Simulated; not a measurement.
# CH₄Ge (singlet): one geometry, many settings at a displaced geometry (v2)

Aim: run CH₄Ge (singlet) at one geometry under a spread of methods and options, and see what each costs and gives.

Method: the settings change from run to run; program: unnamed code, Gaussian basis.

16 further runs of the same task are left out: 6 that didn't finish, 10 set aside as unsound or not needed.

## Step 1: The system

The geometry is a PBE0/def2-TZVP stationary point (not a proven minimum) with its atoms shifted at random (size 0.100 Å). No spin-orbit coupling is included. The filled d shell of Ge may be among the frozen orbitals whatever the setting's name suggests; the logs give the count.

6 atoms, charge 0, spin multiplicity 1.

Atoms are counted from 1 here; the program's logs count them from 0.

Bond lengths: Ge1–C2 1.958 Å, Ge1–H3 1.527 Å, Ge1–H4 1.584 Å, Ge1–H5 1.659 Å, C2–H6 1.081 Å. Angles: C2–Ge1–H3 120.2°, C2–Ge1–H4 108.6°, C2–Ge1–H5 96.3°, H3–Ge1–H4 113.7°, H3–Ge1–H5 109.3°, H4–Ge1–H5 106.6°, Ge1–C2–H6 113.0°.

## Step 2: CCSD(T)/6-31G*

File in.yaml:

```yaml
crystal:
  periodic: [false, false, false]
  atoms:
    - {symbol: Ge, position_ang: [0.024333, 0.016387, 0.274119]}
    - {symbol: C, position_ang: [-0.140541, -0.138228, -1.670437]}
    - {symbol: H, position_ang: [-0.063921, 1.384128, 0.946301]}
    - {symbol: H, position_ang: [1.266727, -0.845967, 0.746090]}
    - {symbol: H, position_ang: [-1.331410, -0.865101, 0.643207]}
    - {symbol: H, position_ang: [0.049659, 0.793071, -2.185659]}
basis:
  gaussian: {orbitals: "6-31G*"}
magnetization: {spin_polarized: false}
hamiltonian: {xc: {name: PBE}}
correlation: {method: ccsd_t, electrons: outside_noble_gas}
accuracy: high
scf: {lower_state_search: light}
output: {forces: true}
```

Started as:

```console
$ dft run in.yaml --threads 1 --pin off --events-out ev --progress --plain --max-ram 2393MiB
```

The program printed:

```text
Functional definition: PBE
  name "PBE"
  cite "Perdew, Burke & Ernzerhof, Phys. Rev. Lett. 77, 3865 (1996) doi:10.1103/PhysRevLett.77.3865"
  parent pbe
  parameter kappa = 0.804
  parameter beta = 0.06672455060314922
  exchange = pbe_x(kappa = kappa, mu = beta*pi^2/3)
  correlation = pbe_c(beta = beta)
1186 factors; integrals over basis functions are off by at most 4.6e-9 eV
mean field evaluation 1: about -57595.1640 eV, gradient 3.0e1 eV
mean field evaluation 2: about -57595.1553 eV, gradient 3.0e1 eV
mean field evaluation 4: about -57596.7644 eV, gradient 9.8e0 eV
mean field evaluation 8: about -57597.2063 eV, gradient 2.3e-1 eV
mean field evaluation 16: about -57597.2047 eV, gradient 9.9e-5 eV
mean field -57597.20472718 eV, -2116.6582329363 hartree, gradient 2.3e-8 eV, S^2 0.000000; 0 other end points of the search recorded, 0 dependent functions left out; unrestricted orbitals would lower it
mean field evaluation 32: about -57553.7373 eV, gradient 3.1e1 eV
unrestricted determinant -57555.34982379 eV, -2115.1200936071 hartree, S^2 0.8241
15 core orbitals not correlated: weight in the atoms' cores, before any rotation towards them, 0.999 or more for the frozen orbitals, at most 0.000 for the correlated occupied ones
reference -57553.52628160 eV, -2115.0530796674 hartree; 6, 6 occupied and 37, 37 virtual orbitals, 1186 factors
second order -5.40418115 eV of doubles, -0.53328379 eV of singles
cycle   1  -6.32638725 eV  change   -4.0e-1 eV  update   8.5e-2
cycle   2  -6.57126058 eV  change   -2.4e-1 eV  update   4.1e-2
cycle   3  -6.71347834 eV  change   -1.4e-1 eV  update   2.0e-2
cycle   4  -6.72887327 eV  change   -1.5e-2 eV  update   1.0e-2
cycle   5  -6.73689110 eV  change   -8.0e-3 eV  update   5.6e-3
cycle   6  -6.73849756 eV  change   -1.6e-3 eV  update   2.3e-3
cycle   7  -6.73903557 eV  change   -5.4e-4 eV  update   9.0e-4
cycle   8  -6.73892351 eV  change    1.1e-4 eV  update   4.1e-4
cycle   9  -6.73871374 eV  change    2.1e-4 eV  update   1.9e-4
cycle  10  -6.73865147 eV  change    6.2e-5 eV  update   8.2e-5
cycle  11  -6.73866885 eV  change   -1.7e-5 eV  update   4.8e-5
cycle  12  -6.73867222 eV  change   -3.4e-6 eV  update   3.9e-5
cycle  13  -6.73868848 eV  change   -1.6e-5 eV  update   3.0e-5
cycle  14  -6.73867321 eV  change    1.5e-5 eV  update   1.9e-5
cycle  15  -6.73866978 eV  change    3.4e-6 eV  update   8.3e-6
cycle  16  -6.73866855 eV  change    1.2e-6 eV  update   3.8e-6
cycle  17  -6.73866757 eV  change    9.9e-7 eV  update   1.9e-6
cycle  18  -6.73866619 eV  change    1.4e-6 eV  update   1.1e-6
cycle  19  -6.73866562 eV  change    5.7e-7 eV  update   5.8e-7
cycle  20  -6.73866523 eV  change    4.0e-7 eV  update   3.1e-7
cycle  21  -6.73866530 eV  change   -7.6e-8 eV  update   1.3e-7
cycle  22  -6.73866524 eV  change    6.8e-8 eV  update   7.8e-8
cycle  23  -6.73866519 eV  change    4.5e-8 eV  update   4.9e-8
cycle  24  -6.73866519 eV  change    1.9e-9 eV  update   3.3e-8
cycle  25  -6.73866551 eV  change   -3.2e-7 eV  update   2.3e-7
cycle  26  -6.73866582 eV  change   -3.1e-7 eV  update   1.5e-7
cycle  27  -6.73866589 eV  change   -6.5e-8 eV  update   3.4e-8
cycle  28  -6.73866591 eV  change   -2.3e-8 eV  update   1.7e-8
cycle  29  -6.73866592 eV  change   -9.1e-9 eV  update   7.1e-9
cycle  30  -6.73866592 eV  change   -4.2e-9 eV  update   3.8e-9
cycle  31  -6.73866592 eV  change  -3.2e-10 eV  update   1.8e-9
cycle  32  -6.73866592 eV  change   5.3e-10 eV  update   1.2e-9
perturbative correction -0.21489016 eV, -0.0078970678 hartree
the calculation of the forces begins
Total energy: -57560.47983768 eV, -2115.3086181403 hartree
Atom 0 at     0.024333     0.016387     0.274119 Å, force    -1.114283    -1.451128     0.259364 eV/Å
Atom 1 at    -0.140541    -0.138228    -1.670437 Å, force     0.219383    -1.083416    -0.099261 eV/Å
Atom 2 at    -0.063921     1.384128     0.946301 Å, force     0.130060     0.538482     0.381523 eV/Å
Atom 3 at     1.266727    -0.845967     0.746090 Å, force    -0.258968     0.280614    -0.159968 eV/Å
Atom 4 at    -1.331410    -0.865101     0.643207 Å, force     0.965145     0.695904     0.017207 eV/Å
Atom 5 at     0.049659     0.793071    -2.185659 Å, force     0.058663     1.019544    -0.398865 eV/Å
Dipole moment:     0.144978     0.325259     0.102301 e Å
```

Wall time 12 s (1 thread of Arm Neoverse V2, shared host).

From the report: correlation -6.9536 eV; T1 0.030; largest double amplitude 0.11. The orbitals are Kohn-Sham ones, so correlation energy and T1 don't compare with those on Hartree-Fock orbitals.

## Step 3: CISD/STO-3G

Edit in.yaml of step 2 so:

```diff
@@ -10,8 +10,4 @@
 basis:
-  gaussian: {orbitals: "6-31G*"}
-magnetization: {spin_polarized: false}
-hamiltonian: {xc: {name: PBE}}
-correlation: {method: ccsd_t, electrons: outside_noble_gas}
-accuracy: high
-scf: {lower_state_search: light}
-output: {forces: true}
+  gaussian: {orbitals: STO-3G}
+correlation: {active_space: {ras: {orbitals: [6, 0, 6], electrons: 12, max_holes: 2, max_particles: 2}, fixed_orbitals: true}}
+scf: {lower_state_search: off}
```

Launched as before.

The program printed:

```text
Functional definition: HF
  name "HF"
  cite "Fock, Z. Phys. 61, 126 (1930) doi:10.1007/BF01340294"
  parent pbe
  exchange = exact_x
  correlation = 0
these checks for a lower state are left out or cut short: stability, starts, cluster_reference, orbital_swaps, neighbouring_geometries, increment
296 factors; integrals over basis functions are off by at most 2.6e-5 eV
mean field evaluation 1: about -56906.4832 eV, gradient 7.8e0 eV
mean field evaluation 2: about -56906.4964 eV, gradient 7.8e0 eV
mean field evaluation 4: about -56906.9016 eV, gradient 4.3e-1 eV
mean field evaluation 8: about -56906.9029 eV, gradient 1.5e-6 eV
mean field -56906.90292838 eV, -2091.2901097337 hartree, gradient 4.6e-7 eV, S^2 0.000000; 0 other end points of the search recorded, 0 dependent functions left out
reference -56906.90292838 eV, -2091.2901097337 hartree; 21, 21 occupied and 6, 6 virtual orbitals, 296 factors
state -56909.03382928 eV, -2091.3684188975 hartree
Total energy: -56909.03382928 eV, -2091.3684188975 hartree
Checks for a lower state left out: stability, starts, cluster_reference, orbital_swaps, neighbouring_geometries, increment
```

It took 0.21 s on 1 thread of Arm Neoverse V2, shared host.

From the report: 1,819 determinants.

## Step 4: MP2 on UHF/cc-pVDZ

Edit in.yaml of step 3 so:

```diff
@@ -10,4 +10,4 @@
 basis:
-  gaussian: {orbitals: STO-3G}
-correlation: {active_space: {ras: {orbitals: [6, 0, 6], electrons: 12, max_holes: 2, max_particles: 2}, fixed_orbitals: true}}
-scf: {lower_state_search: off}
+  gaussian: {orbitals: cc-pVDZ}
+magnetization: {spin_polarized: true, initial_magnetization: 0}
+correlation: {method: mp2, electrons: outside_noble_gas}
```

Launched as before.

The program printed:

```text
Functional definition: HF
  name "HF"
  cite "Fock, Z. Phys. 61, 126 (1930) doi:10.1007/BF01340294"
  parent pbe
  exchange = exact_x
  correlation = 0
632 factors; integrals over basis functions are off by at most 8.7e-4 eV
mean field evaluation 1: about -57560.9416 eV, gradient 9.2e0 eV
mean field evaluation 2: about -57560.9443 eV, gradient 9.2e0 eV
mean field evaluation 4: about -57561.9426 eV, gradient 1.1e0 eV
mean field evaluation 8: about -57561.9577 eV, gradient 2.6e-3 eV
mean field evaluation 16: about -57562.6013 eV, gradient 1.9e-4 eV
mean field evaluation 32: about -57562.5976 eV, gradient 3.4e-1 eV
mean field -57562.60130178 eV, -2115.3865805077 hartree, gradient 1.5e-6 eV, S^2 0.822279; 5 other end points of the search recorded, 0 dependent functions left out
15 core orbitals not correlated: weight in the atoms' cores, before any rotation towards them, 0.999 or more for the frozen orbitals, at most 0.000 for the correlated occupied ones
reference -57562.60130178 eV, -2115.3865805077 hartree; 6, 6 occupied and 40, 40 virtual orbitals, 632 factors
second order -5.19792142 eV of doubles, -0.00000000 eV of singles
Total energy: -57567.79922319 eV, -2115.5776005965 hartree
```

It took 1.6 s on 1 thread of Arm Neoverse V2, shared host.

From the report: ⟨S²⟩ of the determinant 0.822 (pure singlet: 0.00). The determinant is far from a pure spin state, so its energy mixes those of several spin states (harmless only where they are near-degenerate, as at dissociation).

## Step 5: CCSD(T) on UHF/cc-pVDZ

Edit in.yaml of step 4 so:

```diff
@@ -12,2 +12,3 @@
 magnetization: {spin_polarized: true, initial_magnetization: 0}
-correlation: {method: mp2, electrons: outside_noble_gas}
+correlation: {method: ccsd_t, electrons: outside_noble_gas}
+scf: {lower_state_search: off}
```

The command is unchanged.

The program printed:

```text
Functional definition: HF
  name "HF"
  cite "Fock, Z. Phys. 61, 126 (1930) doi:10.1007/BF01340294"
  parent pbe
  exchange = exact_x
  correlation = 0
these checks for a lower state are left out or cut short: stability, starts, cluster_reference, orbital_swaps, neighbouring_geometries, increment
632 factors; integrals over basis functions are off by at most 8.7e-4 eV
mean field evaluation 1: about -57560.9416 eV, gradient 9.2e0 eV
mean field evaluation 2: about -57560.9443 eV, gradient 9.2e0 eV
mean field evaluation 4: about -57561.9426 eV, gradient 1.1e0 eV
mean field evaluation 8: about -57561.9577 eV, gradient 2.6e-3 eV
mean field -57561.95774847 eV, -2115.3629303601 hartree, gradient 3.1e-6 eV, S^2 0.000000; 0 other end points of the search recorded, 0 dependent functions left out
15 core orbitals not correlated: weight in the atoms' cores, before any rotation towards them, 0.999 or more for the frozen orbitals, at most 0.000 for the correlated occupied ones
reference -57561.95774847 eV, -2115.3629303601 hartree; 6, 6 occupied and 40, 40 virtual orbitals, 632 factors
second order -5.56946322 eV of doubles, -0.00000000 eV of singles
cycle   1  -6.45943047 eV  change   -8.9e-1 eV  update   7.7e-2
cycle   2  -6.80941588 eV  change   -3.5e-1 eV  update   3.2e-2
cycle   3  -6.86064150 eV  change   -5.1e-2 eV  update   1.6e-2
cycle   4  -6.86707679 eV  change   -6.4e-3 eV  update   9.1e-3
cycle   5  -6.86901690 eV  change   -1.9e-3 eV  update   4.5e-3
cycle   6  -6.87147404 eV  change   -2.5e-3 eV  update   2.2e-3
cycle   7  -6.87224573 eV  change   -7.7e-4 eV  update   1.1e-3
cycle   8  -6.87262952 eV  change   -3.8e-4 eV  update   4.5e-4
cycle   9  -6.87259857 eV  change    3.1e-5 eV  update   1.8e-4
cycle  10  -6.87259776 eV  change    8.2e-7 eV  update   7.1e-5
cycle  11  -6.87262383 eV  change   -2.6e-5 eV  update   3.0e-5
cycle  12  -6.87262379 eV  change    4.3e-8 eV  update   1.4e-5
perturbative correction -0.18718983 eV, -0.0068790993 hartree
Total energy: -57569.01756209 eV, -2115.6223737250 hartree
Checks for a lower state left out: stability, starts, cluster_reference, orbital_swaps, neighbouring_geometries, increment
```

Run time: 1.6 s. Hardware: 1 thread of Arm Neoverse V2, shared host.

From the report: ⟨S²⟩ of the determinant 0.000 (pure singlet: 0.00); correlation -7.0598 eV; T1 0.016; largest double amplitude 0.11.

## Step 6: CCSD on UHF/cc-pVDZ

Edit in.yaml of step 5 so:

```diff
@@ -12,3 +12,4 @@
 magnetization: {spin_polarized: true, initial_magnetization: 0}
-correlation: {method: ccsd_t, electrons: outside_noble_gas}
+correlation: {method: ccsd, electrons: valence}
 scf: {lower_state_search: off}
+output: {forces: true}
```

The command is unchanged.

The program printed:

```text
Functional definition: HF
  name "HF"
  cite "Fock, Z. Phys. 61, 126 (1930) doi:10.1007/BF01340294"
  parent pbe
  exchange = exact_x
  correlation = 0
these checks for a lower state are left out or cut short: starts, cluster_reference, orbital_swaps, neighbouring_geometries, increment
632 factors; integrals over basis functions are off by at most 8.7e-4 eV
mean field evaluation 1: about -57560.9416 eV, gradient 9.2e0 eV
mean field evaluation 2: about -57560.9443 eV, gradient 9.2e0 eV
mean field evaluation 4: about -57561.9426 eV, gradient 1.1e0 eV
mean field evaluation 8: about -57561.9577 eV, gradient 2.6e-3 eV
mean field evaluation 16: about -57562.6013 eV, gradient 1.9e-4 eV
mean field -57562.60130178 eV, -2115.3865805077 hartree, gradient 1.5e-6 eV, S^2 0.822279; 1 other end points of the search recorded, 0 dependent functions left out
10 core orbitals not correlated: weight in the atoms' cores, before any rotation towards them, 1.000 or more for the frozen orbitals, at most 0.000 for the correlated occupied ones
reference -57562.60130178 eV, -2115.3865805077 hartree; 11, 11 occupied and 40, 40 virtual orbitals, 632 factors
second order -5.76512245 eV of doubles, -0.00000000 eV of singles
cycle   1  -6.58598358 eV  change   -8.2e-1 eV  update   7.4e-2
cycle   2  -6.92553386 eV  change   -3.4e-1 eV  update   3.0e-2
cycle   3  -6.96888031 eV  change   -4.3e-2 eV  update   1.5e-2
cycle   4  -6.97640971 eV  change   -7.5e-3 eV  update   9.4e-3
cycle   5  -6.98224697 eV  change   -5.8e-3 eV  update   5.3e-3
cycle   6  -6.98432782 eV  change   -2.1e-3 eV  update   3.3e-3
cycle   7  -6.98636642 eV  change   -2.0e-3 eV  update   2.8e-3
cycle   8  -6.98778547 eV  change   -1.4e-3 eV  update   2.5e-3
cycle   9  -6.98924621 eV  change   -1.5e-3 eV  update   2.2e-3
cycle  10  -6.99223674 eV  change   -3.0e-3 eV  update   1.7e-3
cycle  11  -6.99411516 eV  change   -1.9e-3 eV  update   9.7e-4
cycle  12  -6.99430135 eV  change   -1.9e-4 eV  update   3.8e-4
cycle  13  -6.99402867 eV  change    2.7e-4 eV  update   2.1e-4
cycle  14  -6.99396986 eV  change    5.9e-5 eV  update   1.5e-4
cycle  15  -6.99397393 eV  change   -4.1e-6 eV  update   1.2e-4
cycle  16  -6.99404947 eV  change   -7.6e-5 eV  update   8.9e-5
cycle  17  -6.99406797 eV  change   -1.9e-5 eV  update   5.0e-5
cycle  18  -6.99403974 eV  change    2.8e-5 eV  update   2.1e-5
cycle  19  -6.99402813 eV  change    1.2e-5 eV  update   1.0e-5
cycle  20  -6.99402662 eV  change    1.5e-6 eV  update   4.3e-6
cycle  21  -6.99402485 eV  change    1.8e-6 eV  update   2.3e-6
cycle  22  -6.99402327 eV  change    1.6e-6 eV  update   1.2e-6
cycle  23  -6.99402223 eV  change    1.0e-6 eV  update   4.9e-7
cycle  24  -6.99402194 eV  change    2.8e-7 eV  update   2.8e-7
the calculation of the forces begins
Total energy: -57569.59532372 eV, -2115.6436060734 hartree
Atom 0 at     0.024333     0.016387     0.274119 Å, force    -1.266194    -2.410696     0.472441 eV/Å
Atom 1 at    -0.140541    -0.138228    -1.670437 Å, force     0.351316     0.015721     0.798571 eV/Å
Atom 2 at    -0.063921     1.384128     0.946301 Å, force     0.135103     0.223962    -0.089213 eV/Å
Atom 3 at     1.266727    -0.845967     0.746090 Å, force    -0.487959     0.560001    -0.144814 eV/Å
Atom 4 at    -1.331410    -0.865101     0.643207 Å, force     1.228981     0.880592     0.097311 eV/Å
Atom 5 at     0.049659     0.793071    -2.185659 Å, force     0.038752     0.730420    -1.134296 eV/Å
Dipole moment:     0.125041     0.279468     0.049728 e Å
Checks for a lower state left out: starts, cluster_reference, orbital_swaps, neighbouring_geometries, increment
```

Wall time 15 s (1 thread of Arm Neoverse V2, shared host).

From the report: ⟨S²⟩ of the determinant 0.822 (pure singlet: 0.00); correlation -6.9940 eV; T1 0.012; largest double amplitude 0.10. The determinant is far from a pure spin state, so its energy mixes those of several spin states (harmless only where they are near-degenerate, as at dissociation).

## Step 7: CCSD on RHF/cc-pVDZ

Edit in.yaml of step 6 so:

```diff
@@ -11,5 +11,6 @@
   gaussian: {orbitals: cc-pVDZ}
-magnetization: {spin_polarized: true, initial_magnetization: 0}
-correlation: {method: ccsd, electrons: valence}
-scf: {lower_state_search: off}
+magnetization: {spin_polarized: false}
+hamiltonian: {pseudopotentials: {relativity: scalar}}
+correlation: {method: ccsd, electrons: outside_noble_gas, diis_vectors: 4}
+scf: {omitted_lower_state_checks: [cluster_reference]}
 output: {forces: true}
```

Launched as before.

The program printed:

```text
Functional definition: HF
  name "HF"
  cite "Fock, Z. Phys. 61, 126 (1930) doi:10.1007/BF01340294"
  parent pbe
  exchange = exact_x
  correlation = 0
these checks for a lower state are left out or cut short: cluster_reference
632 factors; integrals over basis functions are off by at most 8.7e-4 eV
mean field evaluation 1: about -58027.0353 eV, gradient 1.3e1 eV
mean field evaluation 2: about -58027.0376 eV, gradient 1.3e1 eV
mean field evaluation 4: about -58028.0262 eV, gradient 1.5e0 eV
mean field evaluation 8: about -58028.0412 eV, gradient 1.7e-4 eV
mean field -58028.04122485 eV, -2132.4911821942 hartree, gradient 1.1e-6 eV, S^2 0.000000; 0 other end points of the search recorded, 0 dependent functions left out; unrestricted orbitals would lower it
15 core orbitals not correlated: weight in the atoms' cores, before any rotation towards them, 0.999 or more for the frozen orbitals, at most 0.000 for the correlated occupied ones
reference -58028.04122485 eV, -2132.4911821942 hartree; 6, 6 occupied and 40, 40 virtual orbitals, 632 factors
second order -5.58136792 eV of doubles, -0.00000000 eV of singles
cycle   1  -6.47097872 eV  change   -8.9e-1 eV  update   7.7e-2
cycle   2  -6.82570794 eV  change   -3.5e-1 eV  update   3.3e-2
cycle   3  -6.87423217 eV  change   -4.9e-2 eV  update   1.6e-2
cycle   4  -6.87991279 eV  change   -5.7e-3 eV  update   9.1e-3
cycle   5  -6.88179228 eV  change   -1.9e-3 eV  update   4.3e-3
cycle   6  -6.88398478 eV  change   -2.2e-3 eV  update   2.2e-3
cycle   7  -6.88364598 eV  change    3.4e-4 eV  update   1.1e-3
cycle   8  -6.88471897 eV  change   -1.1e-3 eV  update   5.7e-4
cycle   9  -6.88529129 eV  change   -5.7e-4 eV  update   2.8e-4
cycle  10  -6.88539001 eV  change   -9.9e-5 eV  update   9.6e-5
cycle  11  -6.88543133 eV  change   -4.1e-5 eV  update   5.4e-5
cycle  12  -6.88543231 eV  change   -9.8e-7 eV  update   2.6e-5
cycle  13  -6.88542403 eV  change    8.3e-6 eV  update   1.4e-5
cycle  14  -6.88542592 eV  change   -1.9e-6 eV  update   8.1e-6
cycle  15  -6.88542857 eV  change   -2.6e-6 eV  update   6.1e-6
cycle  16  -6.88543168 eV  change   -3.1e-6 eV  update   4.5e-6
cycle  17  -6.88543166 eV  change    1.9e-8 eV  update   3.1e-6
cycle  18  -6.88543195 eV  change   -2.9e-7 eV  update   2.4e-6
cycle  19  -6.88543159 eV  change    3.6e-7 eV  update   1.6e-6
cycle  20  -6.88543142 eV  change    1.7e-7 eV  update   9.5e-7
the calculation of the forces begins
Total energy: -58034.92665627 eV, -2132.7442171317 hartree
Relativity: scalar
Atom 0 at     0.024333     0.016387     0.274119 Å, force    -1.125533    -1.506056     0.620002 eV/Å
Atom 1 at    -0.140541    -0.138228    -1.670437 Å, force     0.134264    -1.401998     0.020718 eV/Å
Atom 2 at    -0.063921     1.384128     0.946301 Å, force     0.151692     0.198664     0.201718 eV/Å
Atom 3 at     1.266727    -0.845967     0.746090 Å, force    -0.513905     0.491934    -0.260813 eV/Å
Atom 4 at    -1.331410    -0.865101     0.643207 Å, force     1.215648     0.880185    -0.049204 eV/Å
Atom 5 at     0.049659     0.793071    -2.185659 Å, force     0.137834     1.337271    -0.532420 eV/Å
Dipole moment:     0.149571     0.318978     0.092794 e Å
Checks for a lower state left out: cluster_reference
```

Run time: 2.2 s. Hardware: 1 thread of Arm Neoverse V2, shared host.

From the report: correlation -6.8854 eV; T1 0.016; largest double amplitude 0.11.

[end of part 1 of 2]
